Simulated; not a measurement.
# SiC: relaxation, part 2 of 2

Aim: relax SiC.

DFT PBE, scalar-relativistic, plane waves, PAW. The steps go on from the part before.

### Step 4. Variant: ecutwfc 22.0 Ry, n_extra_bands 8

The COD entry's cell or inner coordinates are ideal or old and differ from later refinements, so a difference from it is no clean test against experiment.

The input, input.yaml:

```yaml
crystal:
  lattice:
    - [0.0, 2.1898641137, 2.1898641137]
    - [2.1898641137, 0.0, 2.1898641137]
    - [2.1898641137, 2.1898641137, 0.0]
  atoms:
    - { symbol: Si, position: [0.0, 0.0, 0.0] }
    - { symbol: C, position: [0.75, 0.75, 0.75] }
basis:
  ecutwfc: "22.0 Ry"
kpoints:
  mp_grid: { grid: [12, 12, 12] }
hamiltonian:
  xc: pbe
scf:
  occupations: { method: gaussian, width: 0.02 }
  n_extra_bands: 8
output:
  forces: true
  eigenvalues: true
  stress: true
```

Launch:

```sh
$ dft run input.yaml --threads 4 --pin off --max-ram 12288MiB --backend cpu --events-out ev --progress --plain --runs-dir out
```

The program printed:

```text
Warning: basis.ecutwfc = 299.325248705868 eV is below the records' recommended 420 eV, and the density's cutoff is lower with it unless basis.ecutrho_ratio is high enough to keep the records' density cutoff: compare with a run at a higher cutoff
Warning: RAYON_NUM_THREADS=4 ignored (pool sized by the plan → 4); use --threads N
scf.n_extra_bands = 8 over 4 filled bands (N_el = 8.0): the run solves 12 bands
Engine: dft, aarch64-unknown-linux-gnu
Pseudopotentials: kind: paw
Pseudopotential: Si, paw, valence charge 4, recommended cutoff 420 eV (normal), Si.paw
Pseudopotential: C, paw, valence charge 4, recommended cutoff 420 eV (normal), C.paw
Functional definition: PBE
  parameter kappa = 0.804
  parameter beta = 0.06672455060314922
  exchange = pbe_x(kappa = kappa, mu = beta*pi^2/3)
  correlation = pbe_c(beta = beta)
Crystal: 2 atoms, lattice volume = 21.003 Å³
Basis set: ecut = 299.325248705868 eV, 259 PW (Γ), exchange–correlation on 36×36×36 points (8 copies of the dense FFT grid, shifted against one another)
Bands: 12, of which v1, the nominal top of the filled ones, is band 4 counted from 1 (3 counted from 0)
Symmetry: 24 space group operations
Space group: F-43m (ITA 216), of the structure as read, at distance tolerance 2.8e-5 Å
k-points: 72 of 1728 (time reversal used)
Non-local potential: Si, projectors of the file, l = 0: 2, l = 1: 2, l = 2: 2
Non-local potential: C, projectors of the file, l = 0: 2, l = 1: 2, l = 2: 1
PAW form: soft (Blöchl's): semilocal exchange-correlation on the pseudo side does not see the compensation charge
PAW one-centre angular grid: Si, 110 points (default); XC on 64 Gauss nodes
PAW one-centre angular grid: C, 110 points (default); XC on 64 Gauss nodes
Initial density: superposition of atomic densities (neutral atoms: chi_scale 0, normalization atom), corrected by the library's trained network
Initial wavefunctions: pseudopotential atomic-orbital guess
Functional: x = pbe(κ = 0.804, μ = 0.2195149727645171), c = pbe(β = 0.06672455060314922)
SCF iter   1: F=—  HF=-887.017510 eV  |F-HF|=—  |Δ(HF+E_count)|=         —  Δρ=7.74e-3  dr2=6.25e-3  ethr=1.77e-3  ⟨swp⟩=5.9  Hψ=5766  notcnv=0  defer=10
preconditioner: auto → none  [insulator: Δε(μ)=1.308 eV  Ē_g=18.621 eV  σ=0.020 eV  W_gap=1.00  n_scr=0 (ndim 8)  ℏωp=22.9 eV  f_vac=0.000  D(μ)=0.00/eV (n_scr^D=0)  ε∞_Penn≈2.5]
SCF iter   2: F=—  HF=-887.017753 eV  |F-HF|=—  |Δ(HF+E_count)|=   2.43e-4  Δρ=3.42e-3  dr2=8.21e-4  ethr=7.81e-5  ⟨swp⟩=2.0  Hψ=1792  notcnv=0  defer=162
SCF iter   3: F=—  HF=-887.018234 eV  |F-HF|=—  |Δ(HF+E_count)|=   4.80e-4  Δρ=4.69e-4  dr2=6.90e-6  ethr=1.03e-5  ⟨swp⟩=2.7  Hψ=1302  notcnv=0  defer=192
SCF iter   4: F=—  HF=-887.018299 eV  |F-HF|=—  |Δ(HF+E_count)|=   6.53e-5  Δρ=4.30e-5  dr2=2.33e-7  ethr=8.62e-8  ⟨swp⟩=2.2  Hψ=925  notcnv=0  defer=192
iter 5 did not close the SCF: its close was put off for the readings that it lacked (scf_convergence_deferred on its scf_iter line)
SCF iter   5: F=-887.018299 eV  HF=-887.018299 eV  |F-HF|=8.77e-10  |Δ(HF+E_count)|=   4.48e-8  Δρ=3.30e-6  dr2=2.31e-9  ethr=2.91e-9  ⟨swp⟩=2.3  Hψ=952  notcnv=0  defer=192
SCF iter   6: F=-887.018299 eV  HF=-887.018299 eV  |F-HF|=2.27e-12  |Δ(HF+E_count)|=  1.03e-11  Δρ=1.86e-7  dr2=2.85e-12  ethr=2.89e-11  ⟨swp⟩=5.2  Hψ=3607  notcnv=0
SCF 1 converged in 6 iterations: F = -887.018299 eV  dr2 = 2.85e-12
SCF converged after 6 iterations
Free energy (F): -887.018299 eV
Harris-Foulkes:  -887.018299 eV  (|F-HF|=2.27e-12)
Internal energy: -887.018299 eV  (E = F + TS)
E sigma→0 (E₀):  -887.018299 eV
Fermi energy:    9.988699 eV
--- Per-component energies (eV) ---
  E_band       = 27.517895
  E_kinetic    = 135.256496
  E_local      = -104.725913  (includes V_loc(G=0)·N_el)
  E_nonlocal   = 50.912582
  E_hartree    = 32.089871
  E_xc         = -105.407775
  E_vxc        = -109.249069  (∫ρ·V_xc dr)
  E_paw        = -611.772663  (= ΣΔE_a)
  E_vpaw       = -8.855986  (= ΣTr[D̂ρ^β])
  E_aug_tail   = 0.000044  (compensation charges beyond the density's cutoff)
  E_ewald      = -283.370942
  E_smearing   = -0.000000  (= −TS)
  E_closure    = 0.000000  (closes the sum)
  Σ components = -887.018299   (vs F -887.018299, Δ=0.00e0)
--- Forces (eV/Å), atoms counted from 1 ---
  atom   1  Si    -0.00000000     0.00000000     0.00000000
  atom   2  C      0.00000000    -0.00000000    -0.00000000
  max |Σ_I F_I| component: 1.48e-16 eV/Å
--- Stress (GPa, compression-positive) ---
        0.186948       0.000000      -0.000000
        0.000000       0.186948       0.000000
       -0.000000       0.000000       0.186948
  P = ⅓ Tr σ = 0.1869 GPa (1.869 kbar)
--- Band table (eV; the first three rows and the last of 72) ---
  k-point 0: bands = ["-6.0058", "9.3091", "9.3091", "9.3091", "15.3048", "16.5090", "16.5090", "16.5090", "23.7160", "23.7160", "25.5451", "26.4427"]
  k-point 1: bands = ["-5.8716", "8.5777", "9.2144", "9.2144", "15.5704", "16.6470", "16.6837", "16.6837", "22.9838", "22.9838", "25.5505", "26.5773"]
  k-point 2: bands = ["-5.4730", "6.9340", "8.9753", "8.9753", "15.4831", "17.0259", "17.0259", "17.5102", "22.2057", "22.2057", "24.8341", "28.0340"]
  k-point 71: bands = ["-0.8459", "2.2940", "4.3783", "4.6704", "14.5003", "18.6117", "18.6131", "19.0142", "23.3772", "26.5900", "30.1252", "33.3276"]
```

Run time: 0.48 s. Hardware: 4 threads of Arm Neoverse V1, shared host; peak memory 0.26 GiB.

```
    run     ending   energy change  pressure (GPa)  gap (eV)  force (eV/Å)  cycles    time
 step 3  converged               0             0.0      1.37          0.00       -     4 s
variant  converged  +71.0 meV/atom             0.2      1.36          0.00       6  0.48 s
```

Changing the cutoff and band count moves the energy by +71.0 meV/atom. The lower cutoff gives the higher energy: the smaller basis describes the state less well. The log warns that the cutoff is under what these potentials recommend, so the shift is basis error. The variant is not converged in its settings.

### Step 5. Results

This closing draws on all 2 parts. Changes of volume or cell count from the first structure of part 1.

| quantity | value |
| --- | --- |
| relaxed cell (conventional) | a = 4.380 Å, b = 4.380 Å, c = 4.380 Å, α = 90.00°, β = 90.00°, γ = 90.00° |
| space group (0.01 Å) | F-43m (No. 216) |
| volume | 10.50 Å³/atom |
| formation energy (elements from runs with the same settings, not shown) | -0.20 eV/atom |
| gap on the mesh | 1.37 eV |
| step 4, run with ecutwfc 22.0 Ry, n_extra_bands 8 (against step 3) | +71.0 meV/atom |

In words: Relaxation raised the volume by 2.2 %. PBE usually gives cells somewhat too large. Against the measured lattice constant a of SiC, 4.3589 Å (powder; quoted in “On-Demand CMOS-Compatible Fabrication of Ultrathin Self-Aligned SiC Nanowire Arrays”, 2018, pmc:6267454), the calculated 4.380 Å is off by +0.5 %. That is the cell relaxed with PBE, without thermal expansion or zero-point motion.

These are semilocal Kohn-Sham gaps, which aren't the measured quantity. Such gaps usually fall short of the measured ones.
